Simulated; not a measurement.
# CH₇ClOSi₂: a spread of methods and bases, part 2 of 2

Gaussian basis; the settings change from run to run.

### Step 8. PBE/STO-3G

Options: a grid of angular degree 11.

The input, in.yaml:

```yaml
crystal:
  periodic: [false, false, false]
  atoms:
    - {symbol: C, position_ang: [-0.342591, 1.864472, 0.294540]}
    - {symbol: Si, position_ang: [0.544177, 0.390082, 0.990552]}
    - {symbol: O, position_ang: [0.771045, -0.752965, -0.177771]}
    - {symbol: Si, position_ang: [0.067303, -1.933152, -1.027952]}
    - {symbol: Cl, position_ang: [-1.781457, -1.325514, -1.696616]}
    - {symbol: H, position_ang: [-1.330478, 1.583407, -0.077223]}
    - {symbol: H, position_ang: [-0.470987, 2.628040, 1.066743]}
    - {symbol: H, position_ang: [0.221783, 2.305875, -0.530163]}
    - {symbol: H, position_ang: [-0.235528, -0.214161, 2.104994]}
    - {symbol: H, position_ang: [1.893592, 0.758793, 1.487412]}
    - {symbol: H, position_ang: [0.895808, -2.230617, -2.213340]}
    - {symbol: H, position_ang: [-0.155866, -3.129562, -0.187177]}
basis:
  gaussian: {orbitals: STO-3G, final_grid: {core_spheres: 5, valence_spheres: 4, degree: 11}}
hamiltonian: {xc: {name: PBE}}
```

The run is started by

```sh
dft run in.yaml --threads 4 --pin off --events-out ev --progress --plain --max-ram 10444MiB
```

Standard output:

```text
Functional definition: PBE
  name "PBE"
  cite "Perdew, Burke & Ernzerhof, Phys. Rev. Lett. 77, 3865 (1996) doi:10.1103/PhysRevLett.77.3865"
  parent pbe
  parameter kappa = 0.804
  parameter beta = 0.06672455060314922
  exchange = pbe_x(kappa = kappa, mu = beta*pi^2/3)
  correlation = pbe_c(beta = beta)
527 factors; integrals over basis functions are off by at most 3.2e-5 eV
mean field evaluation 1: about -31096.3389 eV, gradient 3.4e1 eV
mean field evaluation 2: about -31093.7490 eV, gradient 4.9e1 eV
mean field evaluation 4: about -31100.2162 eV, gradient 2.3e0 eV
mean field evaluation 8: about -31100.2002 eV, gradient 3.3e-2 eV
mean field -31100.20021537 eV, -1142.9112774419 hartree, gradient 1.7e-5 eV, S^2 0.000000; 0 other end points of the search recorded, 0 dependent functions left out
reference -31100.20028457 eV, -1142.9112799850 hartree; 33, 33 occupied and 11, 11 virtual orbitals, 527 factors
Total energy: -31100.20028457 eV, -1142.9112799850 hartree
```

It took 0.4 s on 4 threads of Arm Neoverse N1, shared host.

### Step 9. BLYP/def2-SVPD

Set apart from the defaults: atoms shaken by 0.03 Å, D3(BJ) with three-body dispersion, relativity set to scalar.

The input, in.yaml:

```yaml
crystal:
  periodic: [false, false, false]
  atoms:
    - {symbol: C, position_ang: [-0.299545, 1.832241, 0.257019]}
    - {symbol: Si, position_ang: [0.496585, 0.401040, 0.931385]}
    - {symbol: O, position_ang: [0.788119, -0.785053, -0.157192]}
    - {symbol: Si, position_ang: [0.030915, -1.936575, -1.069460]}
    - {symbol: Cl, position_ang: [-1.779942, -1.340240, -1.697989]}
    - {symbol: H, position_ang: [-1.354221, 1.570311, -0.056916]}
    - {symbol: H, position_ang: [-0.415912, 2.627422, 1.111632]}
    - {symbol: H, position_ang: [0.237279, 2.295840, -0.522885]}
    - {symbol: H, position_ang: [-0.210475, -0.207559, 2.070179]}
    - {symbol: H, position_ang: [1.842855, 0.742130, 1.496209]}
    - {symbol: H, position_ang: [0.907064, -2.229776, -2.217791]}
    - {symbol: H, position_ang: [-0.157699, -3.182925, -0.225232]}
basis:
  gaussian: {orbitals: def2-SVPD}
hamiltonian: {xc: {name: BLYP}, dispersion: d3bjatm, pseudopotentials: {relativity: scalar}}
```

The command is unchanged.

Standard output:

```text
Functional definition: BLYP
  name "BLYP"
  cite "Becke, Phys. Rev. A 38, 3098 (1988) doi:10.1103/PhysRevA.38.3098"
  cite "Lee, Yang & Parr, Phys. Rev. B 37, 785 (1988) doi:10.1103/PhysRevB.37.785"
  parameter beta = 0.0042
  parameter a = 0.04918
  parameter b = 0.132
  parameter c = 0.2533
  parameter d = 0.349
  exchange = b88_x(beta = beta)
  correlation = lyp_c(a = a, b = b, c = c, d = d)
1534 factors; their error is unknown
mean field evaluation 1: about -31518.5474 eV, gradient 8.2e1 eV
mean field evaluation 2: about -31461.2629 eV, gradient 1.7e2 eV
mean field evaluation 4: about -31531.6461 eV, gradient 1.5e1 eV
mean field evaluation 8: about -31532.1251 eV, gradient 1.7e-1 eV
mean field evaluation 16: about -31532.0788 eV, gradient 3.1e-4 eV
mean field -31532.07879687 eV, -1158.7825225741 hartree, gradient 6.1e-5 eV, S^2 0.000000; 0 other end points of the search recorded, 0 dependent functions left out
reference -31532.07922226 eV, -1158.7825382070 hartree; 33, 33 occupied and 141, 141 virtual orbitals, 1534 factors
Total energy: -31532.72832677 eV, -1158.8063923580 hartree
Relativity: scalar
```

It took 3.9 s on 4 threads of Arm Neoverse N1, shared host.

### Step 10. wB97M-V/x2c-TZVPPall

Set apart from the defaults: charge -1, multiplicity 2.

The input, in.yaml:

```yaml
crystal:
  periodic: [false, false, false]
  atoms:
    - {symbol: C, position_ang: [-0.342591, 1.864472, 0.294540]}
    - {symbol: Si, position_ang: [0.544177, 0.390082, 0.990552]}
    - {symbol: O, position_ang: [0.771045, -0.752965, -0.177771]}
    - {symbol: Si, position_ang: [0.067303, -1.933152, -1.027952]}
    - {symbol: Cl, position_ang: [-1.781457, -1.325514, -1.696616]}
    - {symbol: H, position_ang: [-1.330478, 1.583407, -0.077223]}
    - {symbol: H, position_ang: [-0.470987, 2.628040, 1.066743]}
    - {symbol: H, position_ang: [0.221783, 2.305875, -0.530163]}
    - {symbol: H, position_ang: [-0.235528, -0.214161, 2.104994]}
    - {symbol: H, position_ang: [1.893592, 0.758793, 1.487412]}
    - {symbol: H, position_ang: [0.895808, -2.230617, -2.213340]}
    - {symbol: H, position_ang: [-0.155866, -3.129562, -0.187177]}
basis:
  gaussian: {orbitals: x2c-TZVPPall}
total_charge: -1
magnetization: {spin_polarized: true, initial_magnetization: 1}
hamiltonian: {xc: {name: wB97M-V}}
output: {forces: true}
```

Same command.

Standard output:

```text
Functional definition: wB97M-V
  name "wB97M-V"
  cite "Mardirossian & Head-Gordon, J. Chem. Phys. 144, 214110 (2016) doi:10.1063/1.4952647"
  cite "Becke, J. Chem. Phys. 107, 8554 (1997) doi:10.1063/1.475007"
  cite "Vydrov & Van Voorhis, J. Chem. Phys. 133, 244103 (2010) doi:10.1063/1.3521275"
  # Of w^i u^j: cxij and so on, Table III.
  parameter omega = 0.3/bohr
  parameter cx = 0.15
  parameter cx01 = 1.007
  parameter cx10 = 0.259
  parameter css00 = 0.443
  parameter css04 = -1.437
  parameter css10 = -4.535
  parameter css20 = -3.390
  parameter css43 = 4.278
  parameter cos00 = 1.000
  parameter cos10 = 1.358
  parameter cos20 = 2.924
  parameter cos21 = -8.812
  parameter cos60 = -1.390
  parameter cos61 = 9.142
  parameter b = 6.0
  parameter c = 0.01
  gx(w, u) = 1 - cx + cx01*u + cx10*w
  gss(w, u) = css00 + css04*u^4 + css10*w + css20*w^2 + css43*w^4*u^3
  gos(w, u) = cos00 + cos10*w + (cos20 + cos21*u)*w^2 + (cos60 + cos61*u)*w^6
  exchange = spin_sum(e_x_unif_sr(omega)*gx(b97_w, b97_u_x)) + cx*exact_x_sr(omega) + exact_x_lr(omega)
  correlation = spin_sum(e_c_pw_mod_same_spin*gss(b97_w, b97_u_same))
      + integral(e_c_pw_mod_opposite_spin*gos(b97_w_opposite, b97_u_opposite)) + vv10(b, c)
1645 factors; their error is unknown
357 factors; integrals over basis functions are off by at most 1.1e-5 eV
mean field evaluation 1: about -31546.7939 eV, gradient 2.9e1 eV
mean field evaluation 2: about -31547.4223 eV, gradient 2.9e1 eV
mean field evaluation 4: about -31550.2588 eV, gradient 1.5e0 eV
mean field evaluation 8: about -31550.3136 eV, gradient 2.2e-1 eV
mean field evaluation 16: about -31550.3449 eV, gradient 1.6e-2 eV
mean field evaluation 32: about -31550.3449 eV, gradient 2.6e-4 eV
mean field -31550.34491750 eV, -1159.4537901262 hartree, gradient 2.4e-5 eV, S^2 0.751723; 6 other end points of the search recorded, 0 dependent functions left out
the calculation of the forces begins
reference -31550.34497372 eV, -1159.4537921924 hartree; 34, 33 occupied and 252, 253 virtual orbitals, 1645 factors
Total energy: -31550.34497372 eV, -1159.4537921924 hartree
Relativity: scalar
Atom 0 at    -0.342591     1.864472     0.294540 Å, force    -0.153631     0.455147    -0.030220 eV/Å
Atom 1 at     0.544177     0.390082     0.990552 Å, force     0.230979    -0.476038     0.917431 eV/Å
Atom 2 at     0.771045    -0.752965    -0.177771 Å, force     0.679574     0.552978    -0.422128 eV/Å
Atom 3 at     0.067303    -1.933152    -1.027952 Å, force     0.456301    -1.086101     0.278354 eV/Å
Atom 4 at    -1.781457    -1.325514    -1.696616 Å, force    -0.903901     0.298283    -0.414329 eV/Å
Atom 5 at    -1.330478     1.583407    -0.077223 Å, force     0.012901    -0.007217    -0.078639 eV/Å
Atom 6 at    -0.470987     2.628040     1.066743 Å, force    -0.067673    -0.010638    -0.124014 eV/Å
Atom 7 at     0.221783     2.305875    -0.530163 Å, force    -0.067079    -0.017918    -0.020814 eV/Å
Atom 8 at    -0.235528    -0.214161     2.104994 Å, force    -0.027366     0.196919     0.065610 eV/Å
Atom 9 at     1.893592     0.758793     1.487412 Å, force    -0.026421     0.128359     0.025871 eV/Å
Atom 10 at     0.895808    -2.230617    -2.213340 Å, force    -0.064201     0.021747    -0.015039 eV/Å
Atom 11 at    -0.155866    -3.129562    -0.187177 Å, force    -0.069482    -0.055522    -0.182083 eV/Å
Dipole moment:    -0.365247     0.345008    -0.275820 e Å
```

It took 2.4 min on 4 threads of Arm Neoverse N1, shared host; peak memory 2.1 GiB.

Largest force 1.210 eV/Å, ⟨S²⟩ 0.752.

### Step 11. The runs in one table

```
               level  charge  multiplicity  geometry  functions  energy (eV)     time
   SVWN5/def2-mTZVPP       0             1    shaken        159   -31339.082    1.9 s
      revPBE/pcseg-2       0             3   relaxed        260   -31469.655     93 s
      r2SCAN0/6-31G*       0             3   relaxed        101   -31466.254     12 s
     r2SCAN50/STO-3G       0             3   relaxed         44   -31108.886     15 s
   HSE06/aug-cc-pVDZ       0             1   relaxed        190   -31465.149     22 s
     r2SCAN0/cc-pVDZ       0             1    shaken        117   -31474.922    5.5 s
          PBE/STO-3G       0             1   relaxed         44   -31100.200    0.4 s
      BLYP/def2-SVPD       0             1    shaken        174   -31532.728    3.9 s
wB97M-V/x2c-TZVPPall      -1             2   relaxed        286   -31550.345  2.4 min
```

### Step 12. What came out

This closing draws on all 2 parts.

| quantity | value |
| --- | --- |
| runs | 9 |
| quickest | PBE/STO-3G, 0.4 s |
| slowest | wB97M-V/x2c-TZVPPall, 2.4 min |
| spread of total energies, same state and geometry | 364.9 eV |

wB97M-V/x2c-TZVPPall took 364 times as long as PBE/STO-3G. The jobs differ in tasks and options as well as level. Total energies at one charge and spin differ by 365 eV between levels, so only differences within one level mean anything. At the PBE0-D4/def2-TZVP geometry and in the same state, runs without warnings or point charges leave forces up to 1.17 eV/Å (HSE06/aug-cc-pVDZ), against 25.7 eV/Å where the atoms were moved.
